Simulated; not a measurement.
# CdTe: energies, forces and stress near the listed structure

How do energy, forces, pressure and gap of CdTe change under further strains and shifts, distortions that keep the symmetry? Each case is one self-consistent run.

Computed with an electronic-structure code (DFT PBE, scalar-relativistic, plane waves, PAW, unless a step's input says otherwise).

## Step 1: The structure to begin with

It takes space group P6_3mc (No. 186, hexagonal). The conventional cell has a = 4.633 Å, b = 4.633 Å, c = 7.602 Å, α = 90.00°, β = 90.00°, γ = 120.00°. Cd (site symmetry 3m) has 4 Te at 2.84 to 2.85 Å as nearest neighbours. Te (site symmetry 3m) is surrounded by 4 Cd at 2.84 to 2.85 Å.

Structure file:

```cif
data_structure
_symmetry_space_group_name_H-M 'P6_3mc'
_symmetry_Int_Tables_number 186
_cell_length_a 4.6333
_cell_length_b 4.6333
_cell_length_c 7.6024
_cell_angle_alpha 90.000
_cell_angle_beta 90.000
_cell_angle_gamma 120.000
_cell_volume 141.34
loop_
_atom_site_label
_atom_site_type_symbol
_atom_site_symmetry_multiplicity
_atom_site_Wyckoff_symbol
_atom_site_fract_x
_atom_site_fract_y
_atom_site_fract_z
_atom_site_occupancy
Cd1 Cd 2 b 0.33333 0.66667 0.00036 1
Te1 Te 2 b 0.33333 0.66667 0.37464 1
```

The structure comes from the Materials Project (structure only).

## Step 2: A distortion that keeps the symmetry

Against the listed cell: strain xx, yy, zz, yz, xz, xy = +0.2, +0.2, -8.8, +0.0, +0.0, +0.0 %; atoms moved by 0.03 Å root mean square, at most 0.03 Å.

Input file input.yaml:

```yaml
crystal:
  lattice:
    - [4.6415607024, 0.0, 0.0]
    - [-2.3207803512, 4.0197094814, 0.0]
    - [0.0, 0.0, 6.9318216374]
  atoms:
    - { symbol: Cd, position: [0.33333333, 0.66666667, -0.0035815456] }
    - { symbol: Cd, position: [0.66666667, 0.33333333, 0.4964184544] }
    - { symbol: Te, position: [0.33333333, 0.66666667, 0.3785815456] }
    - { symbol: Te, position: [0.66666667, 0.33333333, 0.8785815456] }
basis:
  ecutwfc: 420
kpoints:
  mp_grid: { grid: [9, 9, 6] }
hamiltonian:
  xc: pbe
scf:
  occupations: { method: gaussian, width: 0.05 }
output:
  forces: true
  stress: true
  eigenvalues: true
```

Started as:

```
$ dft run input.yaml --threads 1 --pin off --max-ram 1331MiB --backend cpu --events-out ev --progress --plain --runs-dir out
```

Log:

```text
Warning: RAYON_NUM_THREADS=1 ignored (pool sized by the plan → 1); use --threads N
Engine: dft, x86_64-unknown-linux-gnu
Pseudopotentials: kind: paw
Pseudopotential: Cd, paw, valence charge 20, recommended cutoff 420 eV (normal), Cd.paw
Pseudopotential: Te, paw, valence charge 16, recommended cutoff 420 eV (normal), Te.paw
Functional definition: PBE
  parameter kappa = 0.804
  parameter beta = 0.06672455060314922
  exchange = pbe_x(kappa = kappa, mu = beta*pi^2/3)
  correlation = pbe_c(beta = beta)
Crystal: 4 atoms, lattice volume = 129.332 Å³
Basis set: ecut = 420 eV, 2537 PW (Γ), exchange–correlation on 64×64×96 points (8 copies of the dense FFT grid, shifted against one another)
Bands: 44, of which v1, the nominal top of the filled ones, is band 36 counted from 1 (35 counted from 0)
Symmetry: 12 space group operations
Space group: P63mc (ITA 186), of the structure as read, at distance tolerance 5.1e-5 Å
k-points: 48 of 486 (time reversal used)
Non-local potential: Cd, projectors of the file, l = 0: 3, l = 1: 2, l = 2: 2, l = 3: 1
Non-local potential: Te, projectors of the file, l = 0: 2, l = 1: 2, l = 2: 2, l = 3: 2
PAW form: soft (Blöchl's): semilocal exchange-correlation on the pseudo side does not see the compensation charge
PAW one-centre angular grid: Cd, 590 points (default); XC on 64 Gauss nodes
PAW one-centre angular grid: Te, 590 points (default); XC on 64 Gauss nodes
Initial density: superposition of atomic densities (neutral atoms: chi_scale 0, normalization atom), corrected by the library's trained network
Initial wavefunctions: pseudopotential atomic-orbital guess
Functional: x = pbe(κ = 0.804, μ = 0.2195149727645171), c = pbe(β = 0.06672455060314922)
SCF iter   1: F=—  HF=-30470.268424 eV  |F-HF|=—  |Δ(HF+E_count)|=         —  Δρ=1.26e-3  dr2=4.42e-3  ethr=1.77e-3  ⟨swp⟩=8.0  Hψ=8724  notcnv=0  defer=22
preconditioner: auto → Resta (q_TF=auto, 2.475 Å⁻¹)  ε∞=3.8  [insulator: Δε(μ)=0.912 eV  Ē_g=11.633 eV  σ=0.050 eV  W_gap=1.00  n_scr=34 (ndim 8)  ℏωp=19.6 eV  f_vac=0.162  D(μ)=0.00/eV (n_scr^D=0)  ε∞_Penn≈3.8]
SCF iter   2: F=—  HF=-30470.268200 eV  |F-HF|=—  |Δ(HF+E_count)|=   2.24e-4  Δρ=7.62e-4  dr2=1.53e-3  ethr=6.15e-6  ⟨swp⟩=2.1  Hψ=3432  notcnv=0  defer=60
SCF iter   3: F=—  HF=-30470.268080 eV  |F-HF|=—  |Δ(HF+E_count)|=   1.20e-4  Δρ=3.43e-4  dr2=1.14e-4  ethr=2.13e-6  ⟨swp⟩=2.0  Hψ=2852  notcnv=0  defer=27
automatic band count: iteration 3 solves 43 bands in place of 44: the levels show a gap, and the empty bands left out lie too high to hold charge; the band table lists the bands solved (type scf.n_extra_bands for more)
SCF iter   4: F=—  HF=-30470.268088 eV  |F-HF|=—  |Δ(HF+E_count)|=   8.78e-6  Δρ=1.05e-4  dr2=2.21e-5  ethr=1.58e-7  ⟨swp⟩=2.0  Hψ=3551  notcnv=0  defer=27
SCF iter   5: F=—  HF=-30470.268111 eV  |F-HF|=—  |Δ(HF+E_count)|=   2.27e-5  Δρ=4.37e-5  dr2=4.61e-6  ethr=3.06e-8  ⟨swp⟩=2.0  Hψ=2601  notcnv=0  defer=27
SCF iter   6: F=—  HF=-30470.268118 eV  |F-HF|=—  |Δ(HF+E_count)|=   7.20e-6  Δρ=1.21e-5  dr2=3.27e-7  ethr=6.41e-9  ⟨swp⟩=2.0  Hψ=2842  notcnv=0  defer=27
SCF iter   7: F=-30470.268119 eV  HF=-30470.268119 eV  |F-HF|=3.39e-8  |Δ(HF+E_count)|=   5.65e-7  Δρ=5.15e-6  dr2=3.92e-8  ethr=1.39e-10  ⟨swp⟩=9.8  Hψ=9101  notcnv=0
SCF 1 converged in 7 iterations: F = -30470.268119 eV  dr2 = 3.92e-8
SCF converged after 7 iterations
Free energy (F): -30470.268119 eV
Harris-Foulkes:  -30470.268119 eV  (|F-HF|=3.39e-8)
Internal energy: -30470.268119 eV  (E = F + TS)
E sigma→0 (E₀):  -30470.268119 eV
Fermi energy:    8.751512 eV
--- Per-component energies (eV) ---
  E_band       = -1536.477707
  E_kinetic    = 1374.142800
  E_local      = -10668.819406  (includes V_loc(G=0)·N_el)
  E_nonlocal   = -553.532112
  E_hartree    = 5402.990431
  E_xc         = -603.730217
  E_vxc        = -653.855827  (∫ρ·V_xc dr)
  E_paw        = -17491.436835  (= ΣΔE_a)
  E_vpaw       = -1840.398231  (= ΣTr[D̂ρ^β])
  E_aug_tail   = -0.000331  (compensation charges beyond the density's cutoff)
  E_ewald      = -7929.882448
  E_smearing   = -0.000000  (= −TS)
  E_closure    = -0.000000  (closes the sum)
  Σ components = -30470.268119   (vs F -30470.268119, Δ=0.00e0)
--- Forces (eV/Å), atoms counted from 1 ---
  atom   1  Cd    -0.00000000    -0.00000000    -0.72463015
  atom   2  Cd    -0.00000000     0.00000000    -0.72463015
  atom   3  Te     0.00000000    -0.00000000     0.72465403
  atom   4  Te     0.00000000     0.00000000     0.72465403
  max |Σ_I F_I| component: 4.77e-5 eV/Å
--- Stress (GPa, compression-positive) ---
        3.004885       0.000000       0.000000
        0.000000       3.004885       0.000000
        0.000000       0.000000      11.113970
  P = ⅓ Tr σ = 5.7079 GPa (57.079 kbar)
--- Band table (eV; the first three rows and the last of 48) ---
  k-point 0: bands = ["-94.0558", "-94.0558", "-55.1266", "-55.1264", "-55.1165", "-55.1165", "-55.1165", "-55.1165", "-27.9136", "-27.9134", "-27.9091", "-27.9091", "-27.9091", "-27.9091", "-27.9003", "-27.9003", "-27.8993", "-27.8993", "-3.2896", "-2.7665", "-0.2906", "-0.2345", "-0.2345", "-0.1646", "-0.1646", "0.0000", "0.0000", "0.0483", "0.0483", "0.5646", "3.5376", "7.0240", "7.0240", "8.1263", "8.1263", "8.2858", "9.2172", "9.2814", "12.4146", "12.4146", "13.8701", "13.8994", "13.8994"]
  k-point 1: bands = ["-94.0558", "-94.0558", "-55.1266", "-55.1265", "-55.1165", "-55.1165", "-55.1165", "-55.1165", "-27.9136", "-27.9134", "-27.9091", "-27.9091", "-27.9091", "-27.9091", "-27.9002", "-27.9002", "-27.8994", "-27.8994", "-3.2510", "-2.7954", "-0.2754", "-0.2319", "-0.2319", "-0.1715", "-0.1715", "0.0050", "0.0050", "0.0470", "0.0470", "0.4213", "3.8447", "7.0885", "7.0885", "7.5882", "8.0407", "8.0407", "9.3776", "9.8312", "12.4594", "12.4594", "13.4341", "13.7067", "13.7067"]
  k-point 2: bands = ["-94.0558", "-94.0558", "-55.1266", "-55.1265", "-55.1165", "-55.1165", "-55.1165", "-55.1165", "-27.9136", "-27.9135", "-27.9091", "-27.9091", "-27.9091", "-27.9091", "-27.9000", "-27.9000", "-27.8996", "-27.8996", "-3.1465", "-2.8805", "-0.2233", "-0.2233", "-0.2169", "-0.1887", "-0.1887", "0.0174", "0.0174", "0.0418", "0.0418", "0.1445", "4.5949", "6.5728", "7.2703", "7.2703", "7.8173", "7.8173", "9.6612", "10.3083", "12.6154", "12.6154", "13.1702", "13.3015", "13.3015"]
  k-point 47: bands = ["-94.0558", "-94.0558", "-55.1265", "-55.1265", "-55.1165", "-55.1165", "-55.1165", "-55.1165", "-27.9133", "-27.9133", "-27.9091", "-27.9091", "-27.9091", "-27.9091", "-27.8998", "-27.8998", "-27.8997", "-27.8997", "-2.7344", "-2.7344", "-0.1909", "-0.1909", "-0.1189", "-0.1189", "-0.0104", "-0.0104", "0.0198", "0.0198", "0.5600", "0.5600", "3.6276", "3.6276", "5.5424", "5.5424", "7.2535", "7.2535", "11.5644", "11.5644", "13.4327", "13.4327", "13.6066", "13.6066", "15.2296"]
```

Wall time 38 s (1 thread of an x86-64 CPU, shared host); peak memory 0.5 GiB.

## Step 3: A distortion that keeps the symmetry

Against the listed cell: strain xx, yy, zz, yz, xz, xy = +5.0, +5.0, +3.5, +0.0, +0.0, +0.0 %; atoms moved by 0.06 Å root mean square, at most 0.06 Å.

Input file input.yaml:

```yaml
crystal:
  lattice:
    - [4.8647451812, 0.0, 0.0]
    - [-2.4323725906, 4.2129929098, 0.0]
    - [0.0, 0.0, 7.868213209]
  atoms:
    - { symbol: Cd, position: [0.33333333, 0.66666667, 0.0082567711] }
    - { symbol: Cd, position: [0.66666667, 0.33333333, 0.5082567711] }
    - { symbol: Te, position: [0.33333333, 0.66666667, 0.3667432289] }
    - { symbol: Te, position: [0.66666667, 0.33333333, 0.8667432289] }
basis:
  ecutwfc: 420
kpoints:
  mp_grid: { grid: [9, 9, 6] }
hamiltonian:
  xc: pbe
scf:
  occupations: { method: gaussian, width: 0.05 }
output:
  forces: true
  stress: true
  eigenvalues: true
```

Started as:

```
$ dft run input.yaml --threads 1 --pin off --max-ram 1331MiB --backend cpu --events-out ev --progress --plain --runs-dir out
```

Log:

```text
Warning: RAYON_NUM_THREADS=1 ignored (pool sized by the plan → 1); use --threads N
[... 9 set-up lines as earlier in the session ...]
Crystal: 4 atoms, lattice volume = 161.260 Å³
Basis set: ecut = 420 eV, 3153 PW (Γ), exchange–correlation on 72×72×108 points (8 copies of the dense FFT grid, shifted against one another)
Bands: 44, of which v1, the nominal top of the filled ones, is band 36 counted from 1 (35 counted from 0)
[... 1 set-up line as earlier in the session ...]
Space group: P63mc (ITA 186), of the structure as read, at distance tolerance 5.4e-5 Å
k-points: 48 of 486 (time reversal used)
[... 8 set-up lines as earlier in the session ...]
SCF iter   1: F=—  HF=-30470.441189 eV  |F-HF|=—  |Δ(HF+E_count)|=         —  Δρ=1.22e-3  dr2=6.17e-3  ethr=1.77e-3  ⟨swp⟩=7.1  Hψ=8401  notcnv=0  defer=13
preconditioner: auto → Resta (q_TF=auto, 2.385 Å⁻¹)  ε∞=3.6  [insulator: Δε(μ)=0.241 eV  Ē_g=10.791 eV  σ=0.050 eV  W_gap=1.00  n_scr=34 (ndim 8)  ℏωp=17.5 eV  f_vac=0.234  D(μ)=0.00/eV (n_scr^D=0)  ε∞_Penn≈3.6]
SCF iter   2: F=—  HF=-30470.440806 eV  |F-HF|=—  |Δ(HF+E_count)|=   3.83e-4  Δρ=7.10e-4  dr2=1.88e-3  ethr=8.57e-6  ⟨swp⟩=2.0  Hψ=3406  notcnv=0  defer=80
SCF iter   3: F=—  HF=-30470.440738 eV  |F-HF|=—  |Δ(HF+E_count)|=   6.79e-5  Δρ=3.01e-4  dr2=1.25e-4  ethr=2.61e-6  ⟨swp⟩=2.0  Hψ=2881  notcnv=0  defer=38
automatic band count: iteration 3 solves 43 bands in place of 44: the levels show a gap, and the empty bands left out lie too high to hold charge; the band table lists the bands solved (type scf.n_extra_bands for more)
SCF iter   4: F=—  HF=-30470.440719 eV  |F-HF|=—  |Δ(HF+E_count)|=   1.93e-5  Δρ=8.12e-5  dr2=1.84e-5  ethr=1.73e-7  ⟨swp⟩=2.0  Hψ=3556  notcnv=0  defer=38
SCF iter   5: F=—  HF=-30470.440754 eV  |F-HF|=—  |Δ(HF+E_count)|=   3.58e-5  Δρ=3.98e-5  dr2=4.36e-6  ethr=2.56e-8  ⟨swp⟩=2.3  Hψ=2996  notcnv=0  defer=38
SCF iter   6: F=—  HF=-30470.440760 eV  |F-HF|=—  |Δ(HF+E_count)|=   5.21e-6  Δρ=1.01e-5  dr2=3.33e-7  ethr=6.06e-9  ⟨swp⟩=2.0  Hψ=2844  notcnv=0  defer=38
SCF iter   7: F=-30470.440760 eV  HF=-30470.440760 eV  |F-HF|=1.54e-8  |Δ(HF+E_count)|=   3.72e-7  Δρ=3.41e-6  dr2=2.28e-8  ethr=1.39e-10  ⟨swp⟩=10.0  Hψ=8861  notcnv=0
SCF 1 converged in 7 iterations: F = -30470.440760 eV  dr2 = 2.28e-8
SCF converged after 7 iterations
Free energy (F): -30470.440760 eV
Harris-Foulkes:  -30470.440760 eV  (|F-HF|=1.54e-8)
Internal energy: -30470.440760 eV  (E = F + TS)
E sigma→0 (E₀):  -30470.440760 eV
Entropy (-TS):   -0.000000 eV (-0.000 meV/atom)
Fermi energy:    5.489869 eV
--- Per-component energies (eV) ---
  E_band       = -1710.997736
  E_kinetic    = 1365.951413
  E_local      = -11597.862996  (includes V_loc(G=0)·N_el)
  E_nonlocal   = -553.356113
  E_hartree    = 5782.137563
  E_xc         = -598.844502
  E_vxc        = -647.088099  (∫ρ·V_xc dr)
  E_paw        = -17492.623268  (= ΣΔE_a)
  E_vpaw       = -1842.920425  (= ΣTr[D̂ρ^β])
  E_aug_tail   = -0.000372  (compensation charges beyond the density's cutoff)
  E_ewald      = -7375.842485
  E_smearing   = -0.000000  (= −TS)
  E_closure    = 0.000000  (closes the sum)
  Σ components = -30470.440760   (vs F -30470.440760, Δ=0.00e0)
--- Forces (eV/Å), atoms counted from 1 ---
  atom   1  Cd     0.00000000     0.00000000    -0.46695561
  atom   2  Cd     0.00000000    -0.00000000    -0.46695561
  atom   3  Te     0.00000000     0.00000000     0.46695992
  atom   4  Te    -0.00000000     0.00000000     0.46695992
  max |Σ_I F_I| component: 8.63e-6 eV/Å
--- Stress (GPa, compression-positive) ---
       -3.262423       0.000000       0.000000
        0.000000      -3.262423       0.000000
       -0.000000      -0.000000      -1.343776
  P = ⅓ Tr σ = -2.6229 GPa (-26.229 kbar)
--- Band table (eV; the first three rows and the last of 48) ---
  k-point 0: bands = ["-96.5528", "-96.5528", "-57.6160", "-57.6160", "-57.6160", "-57.6160", "-57.6128", "-57.6128", "-30.4424", "-30.4423", "-30.4299", "-30.4299", "-30.4298", "-30.4298", "-30.4062", "-30.4062", "-30.4062", "-30.4062", "-5.0866", "-4.8031", "-2.6058", "-2.5488", "-2.5488", "-2.5066", "-2.5066", "-2.4279", "-2.4279", "-2.4133", "-2.4133", "-2.1772", "1.4884", "4.6864", "4.6864", "5.1234", "5.3500", "5.3500", "5.6238", "6.9602", "9.8630", "9.8630", "10.3339", "10.9880", "10.9880"]
  k-point 1: bands = ["-96.5528", "-96.5528", "-57.6160", "-57.6160", "-57.6160", "-57.6160", "-57.6128", "-57.6128", "-30.4423", "-30.4423", "-30.4299", "-30.4299", "-30.4298", "-30.4298", "-30.4062", "-30.4062", "-30.4062", "-30.4062", "-5.0668", "-4.8208", "-2.5904", "-2.5465", "-2.5465", "-2.5100", "-2.5100", "-2.4265", "-2.4265", "-2.4137", "-2.4137", "-2.2261", "1.6572", "4.4398", "4.7257", "4.7257", "5.2992", "5.2992", "6.2623", "7.0026", "9.9153", "9.9153", "10.1511", "10.8706", "10.8706"]
  k-point 2: bands = ["-96.5528", "-96.5528", "-57.6160", "-57.6160", "-57.6160", "-57.6160", "-57.6128", "-57.6128", "-30.4423", "-30.4423", "-30.4299", "-30.4299", "-30.4298", "-30.4298", "-30.4062", "-30.4062", "-30.4062", "-30.4062", "-5.0131", "-4.8705", "-2.5414", "-2.5398", "-2.5398", "-2.5189", "-2.5189", "-2.4229", "-2.4229", "-2.4154", "-2.4154", "-2.3386", "2.1199", "3.5829", "4.8363", "4.8363", "5.1660", "5.1660", "6.8983", "7.1033", "10.0044", "10.0686", "10.0686", "10.6014", "10.6014"]
  k-point 47: bands = ["-96.5528", "-96.5528", "-57.6160", "-57.6160", "-57.6160", "-57.6160", "-57.6128", "-57.6128", "-30.4422", "-30.4422", "-30.4299", "-30.4299", "-30.4299", "-30.4299", "-30.4061", "-30.4061", "-30.4061", "-30.4061", "-4.7707", "-4.7707", "-2.5392", "-2.5392", "-2.5014", "-2.5014", "-2.4291", "-2.4291", "-2.4177", "-2.4177", "-2.0898", "-2.0898", "1.8220", "1.8220", "3.5701", "3.5701", "4.3941", "4.3941", "7.9414", "7.9414", "10.2799", "10.2799", "10.6500", "10.6500", "12.2825"]
```

Run time: 40 s. Hardware: 1 thread of an x86-64 CPU, shared host; peak memory 0.54 GiB.

## Step 4: All points side by side

| step | case | energy (meV/atom) | pressure (GPa) | largest force (eV/Å) | gap on the mesh (eV) |
| --- | --- | --- | --- | --- | --- |
| 2 | a distortion that keeps the symmetry | +0.0 | 5.7 | 0.72 | 0.93 |
| 3 | a distortion that keeps the symmetry | -43.2 | -2.6 | 0.47 | 0.27 |

Energies are counted from step 2, with the smearing taken to zero. 

**Reading.** Among the distorted cells of the listed formula and level the largest force, 0.72 eV/Å, comes in step 2, shared by 4 atoms. Among the distorted cells of the listed formula and level the gap runs from 0.27 eV to 0.93 eV. These runs have no spin-orbit coupling; with Te it would split and shift bands.

These are semilocal Kohn-Sham gaps, which aren't the measured quantity. Such gaps usually fall short of the measured ones; spin-orbit coupling, left out here, narrows gaps with Te, so the two errors partly cancel.
